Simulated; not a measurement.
**YPb3: pressure against volume**

How stiff is YPb3, and at what volume does the pressure vanish? The cell is scaled evenly, atoms carried along, and solved with LAPW, PAW and all-electron datasets made for the crystal.

Method: DFT PBEsol, scalar-relativistic.

## (1) The structure to begin with

Symmetry: Pm-3m, No. 221, cubic system. The conventional cell has a = 4.823 Å, b = 4.823 Å, c = 4.823 Å, α = 90.00°, β = 90.00°, γ = 90.00°. Y (site symmetry m-3m) is surrounded by 12 Pb at 3.41 Å. Around Pb (site symmetry 4/mmm) lie 4 Y at 3.41 Å and 8 Pb at 3.41 Å.

Structure file:

```
Y Pb
1.0
     4.82300    0.00000    0.00000
     0.00000    4.82300    0.00000
     0.00000    0.00000    4.82300
Y Pb
1 3
Cartesian
  0.0000 0.0000 0.0000
  0.0000 2.4115 2.4115
  2.4115 0.0000 2.4115
  2.4115 2.4115 0.0000
```

Atoms are numbered in the order of the input: Y1, Pb2, Pb3, Pb4.

## (2) Volume × 0.96, LAPW

Input file input.yaml:

```yaml
crystal:
  lattice:
    - [4.7578163338, 0.0, 0.0]
    - [0.0, 4.7578163338, 0.0]
    - [0.0, 0.0, 4.7578163338]
  atoms:
    - { symbol: "Y", position: [0.0, 0.0, 0.0] }
    - { symbol: Pb, position: [0.0, 0.5, 0.5] }
    - { symbol: Pb, position: [0.5, 0.0, 0.5] }
    - { symbol: Pb, position: [0.5, 0.5, 0.0] }
kpoints:
  mp_grid: { grid: [8, 8, 8] }
  band_path:
    path:
      - [0.0, 0.0, 0.0]
      - [0.0, 0.5, 0.0]
      - [0.5, 0.5, 0.0]
      - [0.0, 0.0, 0.0]
      - [0.5, 0.5, 0.5]
      - [0.0, 0.5, 0.0]
      - [0.5, 0.5, 0.5]
      - [0.5, 0.5, 0.0]
    npoints: 5
scf:
  occupations: { method: fermi_dirac, width: 0.08 }
hamiltonian:
  xc: pbesol
  pseudopotentials: { kind: all_electron, lapw: { basis_error: 0.0005 } }
output:
  forces: true
  stress: true
  eigenvalues: true
```

Launch:

```console
> dft run input.yaml --threads 1 --pin off --max-ram 4096MiB --backend cpu --events-out ev --progress --plain --runs-dir out
```

What it wrote, cut to the lines that bear on the results:

```text
LAPW: plane waves up to 6.960 Å⁻¹, error target 5.0e-4 eV per atom; small_component_spin mean_spin; Y in spheres of 1.682 Å, 21 of its electrons in bands, Dirac shells []; Pb in spheres of 1.682 Å, 36 of its electrons in bands, Dirac shells []
[...]
Pseudopotentials: kind: all_electron
Pseudopotential: Y, LAPW, valence charge 21, Koelling and Harmon's equation, gaussian nucleus
Pseudopotential: Pb, LAPW, valence charge 36, Koelling and Harmon's equation, gaussian nucleus
Functional definition: PBEsol
[...]
Crystal: 4 atoms, lattice volume = 107.702 Å³
Basis set: ecut = 184.57199571965933 eV, 619 PW (Γ), exchange–correlation at level 2
Bands: 78, of which v1, the nominal top of the filled ones, is band 65 counted from 1 (64 counted from 0)
Symmetry: 48 space group operations
Space group: Pm-3m (ITA 221), of the structure as read, at distance tolerance 4.8e-5 Å
k-points: 35 of 512
[...]
SCF iter   1: F=—  HF=-1795812.754440 eV  |F-HF|=—  |Δ(HF+E_count)|=         —  Δρ=8.33e-3  dr2=1.30e-1  ethr=1.01e-4  ⟨swp⟩=3.1  Hψ=16977  notcnv=0
[...]
the basis was enlarged: its passes take 345.0 KiB over the memory plan, 1 of 1 planned eigensolver slots
[...]
SCF iter  12: F=-1795812.601732 eV  HF=-1795812.601732 eV  |F-HF|=1.40e-9  |Δ(HF+E_count)|=   5.70e-8  Δρ=2.14e-6  dr2=5.22e-9  ethr=4.15e-11  ⟨swp⟩=2.0  Hψ=8167  notcnv=0
[...]
NSCF: frozen V_eff on 36 k-points
SCF converged after 12 iterations
Free energy (F): -1795812.601732 eV
[...]
E sigma→0 (E₀):  -1795812.580368 eV
Entropy (-TS):   -0.042729 eV (-10.682 meV/atom)
Fermi energy:    17.033670 eV
[...]
--- Forces (eV/Å), atoms counted from 1 ---
  atom   1  Y      0.00000000     0.00000000    -0.00000000
  atom   2  Pb     0.00000000     0.00000000     0.00000000
  atom   3  Pb    -0.00000000    -0.00000000     0.00000000
  atom   4  Pb     0.00000000     0.00000000     0.00000000
[...]
--- Stress (GPa, compression-positive) ---
        1.912264       0.000000       0.000000
        0.000000       1.912264       0.000000
        0.000000       0.000000       1.912264
  P = ⅓ Tr σ = 1.9123 GPa (19.123 kbar)
--- Band table (eV; the first three rows and the last of 35) ---
[...]
```

It took 57 s on 1 thread of Intel Xeon Platinum 8488C (Sapphire Rapids), shared host; peak memory 0.68 GiB.

Result: pressure 1.91 GPa; no gap.

## (3) Volume × 0.96, PAW

Input file input.yaml:

```yaml
crystal:
  lattice:
    - [4.7578163338, 0.0, 0.0]
    - [0.0, 4.7578163338, 0.0]
    - [0.0, 0.0, 4.7578163338]
  atoms:
    - { symbol: "Y", position: [0.0, 0.0, 0.0] }
    - { symbol: Pb, position: [0.0, 0.5, 0.5] }
    - { symbol: Pb, position: [0.5, 0.0, 0.5] }
    - { symbol: Pb, position: [0.5, 0.5, 0.0] }
kpoints:
  mp_grid: { grid: [8, 8, 8] }
scf:
  occupations: { method: fermi_dirac, width: 0.08 }
hamiltonian:
  xc: pbesol
  pseudopotentials: { kind: paw }
output:
  forces: true
  stress: true
  eigenvalues: true
  efg: { contact_densities: true }
```

Launch:

```console
> dft run input.yaml --threads 1 --pin off --max-ram 4096MiB --backend cpu --events-out ev --progress --plain --runs-dir out
```

What it wrote, cut to the lines that bear on the results:

```text
Y, Pb: output.efg is read without spin–orbit coupling, which moves field gradients at and beside such atoms by some per cent and up to a factor of two; PAW files take it under magnetization.noncollinear and magnetization.spin_orbit
[...]
Pseudopotentials: kind: paw
Pseudopotential: Y, paw, valence charge 11, recommended cutoff 420 eV (normal)
Pseudopotential: Pb, paw, valence charge 14, recommended cutoff 420 eV (normal)
Functional definition: PBEsol
[...]
Crystal: 4 atoms, lattice volume = 107.702 Å³
Basis set: ecut = 420 eV, 2103 PW (Γ), exchange–correlation on 64×64×64 points (8 copies of the dense FFT grid, shifted against one another)
Bands: 32, of which v1, the nominal top of the filled ones, is band 27 counted from 1 (26 counted from 0)
Symmetry: 48 space group operations
Space group: Pm-3m (ITA 221), of the structure as read, at distance tolerance 4.8e-5 Å
k-points: 35 of 512
[...]
--- Stress (GPa, compression-positive) ---
        1.904811      -0.000000       0.000000
       -0.000000       1.904811       0.000000
        0.000000      -0.000000       1.904811
  P = ⅓ Tr σ = 1.9048 GPa (19.048 kbar)
--- PAW observables at the nuclei: V_zz in 10²¹ V/m², potentials from the cell's mean, atoms counted from 1 ---
  atom   1  Y  V_zz =    -0.000000   η = 0.0000   by run symmetry: forbidden
            electrostatic potential = -5719.728641 V   contact ρ = 443147.343909 e/Å³
  atom   2  Pb V_zz =   +32.257552   η = 0.0000   by run symmetry: allowed
            electrostatic potential = -17483.561177 V   contact ρ = 16511579.374932 e/Å³
  atom   3  Pb V_zz =   +32.257552   η = 0.0000   by run symmetry: allowed
            electrostatic potential = -17483.561177 V   contact ρ = 16511579.374932 e/Å³
  atom   4  Pb V_zz =   +32.257552   η = 0.0000   by run symmetry: allowed
            electrostatic potential = -17483.561177 V   contact ρ = 16511579.374932 e/Å³
--- Band table (eV; the first three rows and the last of 35) ---
[...]
```

Wall time 6.1 s (1 thread of Intel Xeon Platinum 8488C (Sapphire Rapids), shared host); peak memory 0.53 GiB.

Read from it: pressure 1.90 GPa; no gap; Vzz Y1 0 (by symmetry or below 0.004), Pb2 32.3 (η = 0.00) (10²¹ V/m²).

## (4) Volume × 0.96, crystal datasets

input.yaml: that of step 3 with these lines changed.

```diff
@@ -16,3 +16,3 @@
   xc: pbesol
-  pseudopotentials: { kind: paw }
+  pseudopotentials: { kind: all_electron, datasets: crystal }
 output:
```

Launch:

```console
> dft run input.yaml --threads 1 --pin off --max-ram 4096MiB --backend cpu --events-out ev --progress --plain --runs-dir out
```

What it wrote, cut to the lines that bear on the results:

```text
[...]
Y, Pb: output.efg is read without spin–orbit coupling, which moves field gradients at and beside such atoms by some per cent and up to a factor of two; PAW files take it under magnetization.noncollinear and magnetization.spin_orbit
[...]
Pseudopotentials: kind: all_electron
Pseudopotential: Y, paw, valence charge 11, recommended cutoff 260 eV (normal), Koelling and Harmon's equation, gaussian nucleus
Pseudopotential: Pb, paw, valence charge 14, recommended cutoff 260 eV (normal), Koelling and Harmon's equation, gaussian nucleus
Functional definition: PBEsol
[...]
Crystal: 4 atoms, lattice volume = 107.702 Å³
Basis set: ecut = 260 eV, 1021 PW (Γ), exchange–correlation on 54×54×54 points (8 copies of the dense FFT grid, shifted against one another)
Bands: 32, of which v1, the nominal top of the filled ones, is band 27 counted from 1 (26 counted from 0)
[...]
--- Stress (GPa, compression-positive) ---
        1.911635       0.000000       0.000000
        0.000000       1.911635       0.000000
        0.000000       0.000000       1.911635
  P = ⅓ Tr σ = 1.9116 GPa (19.116 kbar)
--- PAW observables at the nuclei: V_zz in 10²¹ V/m², potentials from the cell's mean, atoms counted from 1 ---
  atom   1  Y  V_zz =    -0.000000   η = 0.0000   by run symmetry: forbidden
            electrostatic potential = -5717.851748 V   contact ρ = 443212.168973 e/Å³
  atom   2  Pb V_zz =   +32.321052   η = 0.0000   by run symmetry: allowed
            electrostatic potential = -17480.442386 V   contact ρ = 16500104.842441 e/Å³
  atom   3  Pb V_zz =   +32.321052   η = 0.0000   by run symmetry: allowed
            electrostatic potential = -17480.442387 V   contact ρ = 16500104.842433 e/Å³
  atom   4  Pb V_zz =   +32.321052   η = 0.0000   by run symmetry: allowed
            electrostatic potential = -17480.442387 V   contact ρ = 16500104.842482 e/Å³
--- Band table (eV; the first three rows and the last of 35) ---
[...]
```

It took 12 s on 1 thread of Intel Xeon Platinum 8488C (Sapphire Rapids), shared host; peak memory 0.63 GiB.

Read from it: pressure 1.91 GPa; no gap; Vzz Y1 0 (by symmetry or below 0.004), Pb2 32.3 (η = 0.00) (10²¹ V/m²).

## (5) Volume × 0.99, LAPW

Input file input.yaml:

```yaml
crystal:
  lattice:
    - [4.8068694447, 0.0, 0.0]
    - [0.0, 4.8068694447, 0.0]
    - [0.0, 0.0, 4.8068694447]
  atoms:
    - { symbol: "Y", position: [0.0, 0.0, 0.0] }
    - { symbol: Pb, position: [0.0, 0.5, 0.5] }
    - { symbol: Pb, position: [0.5, 0.0, 0.5] }
    - { symbol: Pb, position: [0.5, 0.5, 0.0] }
kpoints:
  mp_grid: { grid: [8, 8, 8] }
  band_path:
    path:
      - [0.0, 0.0, 0.0]
      - [0.0, 0.5, 0.0]
      - [0.5, 0.5, 0.0]
      - [0.0, 0.0, 0.0]
      - [0.5, 0.5, 0.5]
      - [0.0, 0.5, 0.0]
      - [0.5, 0.5, 0.5]
      - [0.5, 0.5, 0.0]
    npoints: 5
scf:
  occupations: { method: fermi_dirac, width: 0.08 }
hamiltonian:
  xc: pbesol
  pseudopotentials: { kind: all_electron, lapw: { basis_error: 0.0005 } }
output:
  forces: true
  stress: true
  eigenvalues: true
```

Launch:

```console
> dft run input.yaml --threads 1 --pin off --max-ram 4096MiB --backend cpu --events-out ev --progress --plain --runs-dir out
```

What it wrote, cut to the lines that bear on the results:

```text
LAPW: plane waves up to 6.871 Å⁻¹, error target 5.0e-4 eV per atom; small_component_spin mean_spin; Y in spheres of 1.699 Å, 21 of its electrons in bands, Dirac shells []; Pb in spheres of 1.699 Å, 36 of its electrons in bands, Dirac shells []
[...]
Pseudopotentials: kind: all_electron
Pseudopotential: Y, LAPW, valence charge 21, Koelling and Harmon's equation, gaussian nucleus
Pseudopotential: Pb, LAPW, valence charge 36, Koelling and Harmon's equation, gaussian nucleus
Functional definition: PBEsol
[...]
Crystal: 4 atoms, lattice volume = 111.067 Å³
Basis set: ecut = 179.87917969275955 eV, 619 PW (Γ), exchange–correlation at level 2
Bands: 78, of which v1, the nominal top of the filled ones, is band 65 counted from 1 (64 counted from 0)
Symmetry: 48 space group operations
Space group: Pm-3m (ITA 221), of the structure as read, at distance tolerance 4.8e-5 Å
k-points: 35 of 512
[...]
SCF iter  11: F=-1795812.621656 eV  HF=-1795812.621656 eV  |F-HF|=1.16e-7  |Δ(HF+E_count)|=   1.50e-7  Δρ=4.10e-6  dr2=3.89e-8  ethr=4.26e-10  ⟨swp⟩=2.0  Hψ=8167  notcnv=0
[...]
NSCF: frozen V_eff on 36 k-points
SCF converged after 11 iterations
Free energy (F): -1795812.621656 eV
[...]
E sigma→0 (E₀):  -1795812.599622 eV
Entropy (-TS):   -0.044068 eV (-11.017 meV/atom)
Fermi energy:    16.408531 eV
[...]
--- Forces (eV/Å), atoms counted from 1 ---
  atom   1  Y     -0.00000000    -0.00000000     0.00000000
  atom   2  Pb    -0.00000000     0.00000000    -0.00000000
  atom   3  Pb    -0.00000000    -0.00000000     0.00000000
  atom   4  Pb    -0.00000000     0.00000000     0.00000000
[...]
--- Stress (GPa, compression-positive) ---
        0.039342      -0.000000      -0.000000
       -0.000000       0.039342       0.000000
       -0.000000       0.000000       0.039342
  P = ⅓ Tr σ = 0.0393 GPa (0.393 kbar)
--- Band table (eV; the first three rows and the last of 35) ---
[...]
```

Wall time 53 s (1 thread of Intel Xeon Platinum 8488C (Sapphire Rapids), shared host); peak memory 0.68 GiB.

Read from it: pressure 0.04 GPa; no gap.

## (6) Volume × 0.99, PAW

Input file input.yaml:

```yaml
crystal:
  lattice:
    - [4.8068694447, 0.0, 0.0]
    - [0.0, 4.8068694447, 0.0]
    - [0.0, 0.0, 4.8068694447]
  atoms:
    - { symbol: "Y", position: [0.0, 0.0, 0.0] }
    - { symbol: Pb, position: [0.0, 0.5, 0.5] }
    - { symbol: Pb, position: [0.5, 0.0, 0.5] }
    - { symbol: Pb, position: [0.5, 0.5, 0.0] }
kpoints:
  mp_grid: { grid: [8, 8, 8] }
scf:
  occupations: { method: fermi_dirac, width: 0.08 }
hamiltonian:
  xc: pbesol
  pseudopotentials: { kind: paw }
output:
  forces: true
  stress: true
  eigenvalues: true
  efg: { contact_densities: true }
```

Launch:

```console
> dft run input.yaml --threads 1 --pin off --max-ram 4096MiB --backend cpu --events-out ev --progress --plain --runs-dir out
```

What it wrote, cut to the lines that bear on the results:

```text
Y, Pb: output.efg is read without spin–orbit coupling, which moves field gradients at and beside such atoms by some per cent and up to a factor of two; PAW files take it under magnetization.noncollinear and magnetization.spin_orbit
[...]
Pseudopotentials: kind: paw
Pseudopotential: Y, paw, valence charge 11, recommended cutoff 420 eV (normal)
Pseudopotential: Pb, paw, valence charge 14, recommended cutoff 420 eV (normal)
Functional definition: PBEsol
[...]
Crystal: 4 atoms, lattice volume = 111.067 Å³
Basis set: ecut = 420 eV, 2109 PW (Γ), exchange–correlation on 72×72×72 points (8 copies of the dense FFT grid, shifted against one another)
Bands: 32, of which v1, the nominal top of the filled ones, is band 27 counted from 1 (26 counted from 0)
Symmetry: 48 space group operations
Space group: Pm-3m (ITA 221), of the structure as read, at distance tolerance 4.8e-5 Å
k-points: 35 of 512
[...]
--- Stress (GPa, compression-positive) ---
        0.032060       0.000000       0.000000
       -0.000000       0.032060       0.000000
        0.000000       0.000000       0.032060
  P = ⅓ Tr σ = 0.0321 GPa (0.321 kbar)
--- PAW observables at the nuclei: V_zz in 10²¹ V/m², potentials from the cell's mean, atoms counted from 1 ---
  atom   1  Y  V_zz =    +0.000000   η = 0.0000   by run symmetry: forbidden
            electrostatic potential = -5719.004249 V   contact ρ = 443147.471485 e/Å³
  atom   2  Pb V_zz =   +31.810472   η = 0.0000   by run symmetry: allowed
            electrostatic potential = -17482.952796 V   contact ρ = 16511585.764369 e/Å³
  atom   3  Pb V_zz =   +31.810472   η = 0.0000   by run symmetry: allowed
            electrostatic potential = -17482.952796 V   contact ρ = 16511585.764369 e/Å³
  atom   4  Pb V_zz =   +31.810472   η = 0.0000   by run symmetry: allowed
            electrostatic potential = -17482.952796 V   contact ρ = 16511585.764369 e/Å³
--- Band table (eV; the first three rows and the last of 35) ---
[...]
```

It took 6.7 s on 1 thread of Intel Xeon Platinum 8488C (Sapphire Rapids), shared host; peak memory 0.55 GiB.

This run gives: pressure 0.03 GPa; no gap; Vzz Y1 0 (by symmetry or below 0.004), Pb2 31.8 (η = 0.00) (10²¹ V/m²).

## (7) Volume × 0.99, crystal datasets

input.yaml: that of step 6 with these lines changed.

```diff
@@ -16,3 +16,3 @@
   xc: pbesol
-  pseudopotentials: { kind: paw }
+  pseudopotentials: { kind: all_electron, datasets: crystal }
 output:
```

Launch:

```console
> dft run input.yaml --threads 1 --pin off --max-ram 4096MiB --backend cpu --events-out ev --progress --plain --runs-dir out
```

What it wrote, cut to the lines that bear on the results:

```text
[...]
Y, Pb: output.efg is read without spin–orbit coupling, which moves field gradients at and beside such atoms by some per cent and up to a factor of two; PAW files take it under magnetization.noncollinear and magnetization.spin_orbit
[...]
Pseudopotentials: kind: all_electron
Pseudopotential: Y, paw, valence charge 11, recommended cutoff 260 eV (normal), Koelling and Harmon's equation, gaussian nucleus
Pseudopotential: Pb, paw, valence charge 14, recommended cutoff 260 eV (normal), Koelling and Harmon's equation, gaussian nucleus
Functional definition: PBEsol
[...]
Crystal: 4 atoms, lattice volume = 111.067 Å³
Basis set: ecut = 260 eV, 1021 PW (Γ), exchange–correlation on 54×54×54 points (8 copies of the dense FFT grid, shifted against one another)
Bands: 32, of which v1, the nominal top of the filled ones, is band 27 counted from 1 (26 counted from 0)
[...]
--- Stress (GPa, compression-positive) ---
        0.038389       0.000000       0.000000
        0.000000       0.038389       0.000000
       -0.000000       0.000000       0.038389
  P = ⅓ Tr σ = 0.0384 GPa (0.384 kbar)
--- PAW observables at the nuclei: V_zz in 10²¹ V/m², potentials from the cell's mean, atoms counted from 1 ---
  atom   1  Y  V_zz =    -0.000000   η = 0.0000   by run symmetry: forbidden
            electrostatic potential = -5717.133088 V   contact ρ = 443212.305467 e/Å³
  atom   2  Pb V_zz =   +31.901611   η = 0.0000   by run symmetry: allowed
            electrostatic potential = -17479.840544 V   contact ρ = 16500111.271396 e/Å³
  atom   3  Pb V_zz =   +31.901611   η = 0.0000   by run symmetry: allowed
            electrostatic potential = -17479.840545 V   contact ρ = 16500111.271480 e/Å³
  atom   4  Pb V_zz =   +31.901611   η = 0.0000   by run symmetry: allowed
            electrostatic potential = -17479.840545 V   contact ρ = 16500111.271481 e/Å³
--- Band table (eV; the first three rows and the last of 35) ---
[...]
```

Wall time 12 s (1 thread of Intel Xeon Platinum 8488C (Sapphire Rapids), shared host); peak memory 0.62 GiB.

This run gives: pressure 0.04 GPa; no gap; Vzz Y1 0 (by symmetry or below 0.004), Pb2 31.9 (η = 0.00) (10²¹ V/m²).

## (8) Volume × 1.02, LAPW

Input file input.yaml:

```yaml
crystal:
  lattice:
    - [4.8549413282, 0.0, 0.0]
    - [0.0, 4.8549413282, 0.0]
    - [0.0, 0.0, 4.8549413282]
  atoms:
    - { symbol: "Y", position: [0.0, 0.0, 0.0] }
    - { symbol: Pb, position: [0.0, 0.5, 0.5] }
    - { symbol: Pb, position: [0.5, 0.0, 0.5] }
    - { symbol: Pb, position: [0.5, 0.5, 0.0] }
kpoints:
  mp_grid: { grid: [8, 8, 8] }
  band_path:
    path:
      - [0.0, 0.0, 0.0]
      - [0.0, 0.5, 0.0]
      - [0.5, 0.5, 0.0]
      - [0.0, 0.0, 0.0]
      - [0.5, 0.5, 0.5]
      - [0.0, 0.5, 0.0]
      - [0.5, 0.5, 0.5]
      - [0.5, 0.5, 0.0]
    npoints: 5
scf:
  occupations: { method: fermi_dirac, width: 0.08 }
hamiltonian:
  xc: pbesol
  pseudopotentials: { kind: all_electron, lapw: { basis_error: 0.0005 } }
output:
  forces: true
  stress: true
  eigenvalues: true
```

Launch:

```console
> dft run input.yaml --threads 1 --pin off --max-ram 4096MiB --backend cpu --events-out ev --progress --plain --runs-dir out
```

What it wrote, cut to the lines that bear on the results:

```text
LAPW: plane waves up to 6.785 Å⁻¹, error target 5.0e-4 eV per atom; small_component_spin mean_spin; Y in spheres of 1.716 Å, 21 of its electrons in bands, Dirac shells []; Pb in spheres of 1.716 Å, 36 of its electrons in bands, Dirac shells []
[...]
Pseudopotentials: kind: all_electron
Pseudopotential: Y, LAPW, valence charge 21, Koelling and Harmon's equation, gaussian nucleus
Pseudopotential: Pb, LAPW, valence charge 36, Koelling and Harmon's equation, gaussian nucleus
Functional definition: PBEsol
[...]
Crystal: 4 atoms, lattice volume = 114.433 Å³
Basis set: ecut = 175.39727653552745 eV, 619 PW (Γ), exchange–correlation at level 2
Bands: 78, of which v1, the nominal top of the filled ones, is band 65 counted from 1 (64 counted from 0)
Symmetry: 48 space group operations
Space group: Pm-3m (ITA 221), of the structure as read, at distance tolerance 4.9e-5 Å
k-points: 35 of 512
[...]
SCF iter  11: F=-1795812.605382 eV  HF=-1795812.605382 eV  |F-HF|=8.82e-8  |Δ(HF+E_count)|=   1.92e-7  Δρ=3.89e-6  dr2=3.00e-8  ethr=4.78e-10  ⟨swp⟩=2.0  Hψ=8169  notcnv=0
[...]
NSCF: frozen V_eff on 36 k-points
SCF converged after 11 iterations
Free energy (F): -1795812.605382 eV
[...]
E sigma→0 (E₀):  -1795812.582559 eV
Entropy (-TS):   -0.045646 eV (-11.412 meV/atom)
Fermi energy:    15.820073 eV
[...]
--- Forces (eV/Å), atoms counted from 1 ---
  atom   1  Y      0.00000000    -0.00000000    -0.00000000
  atom   2  Pb    -0.00000000     0.00000000     0.00000000
  atom   3  Pb    -0.00000000     0.00000000     0.00000000
  atom   4  Pb    -0.00000000     0.00000000     0.00000000
[...]
--- Stress (GPa, compression-positive) ---
       -1.542430       0.000000       0.000000
        0.000000      -1.542430       0.000000
        0.000000       0.000000      -1.542430
  P = ⅓ Tr σ = -1.5424 GPa (-15.424 kbar)
--- Band table (eV; the first three rows and the last of 35) ---
[...]
```

It took 55 s on 1 thread of Intel Xeon Platinum 8488C (Sapphire Rapids), shared host; peak memory 0.67 GiB.

This run gives: pressure -1.54 GPa; no gap.

[end of part 1 of 2]
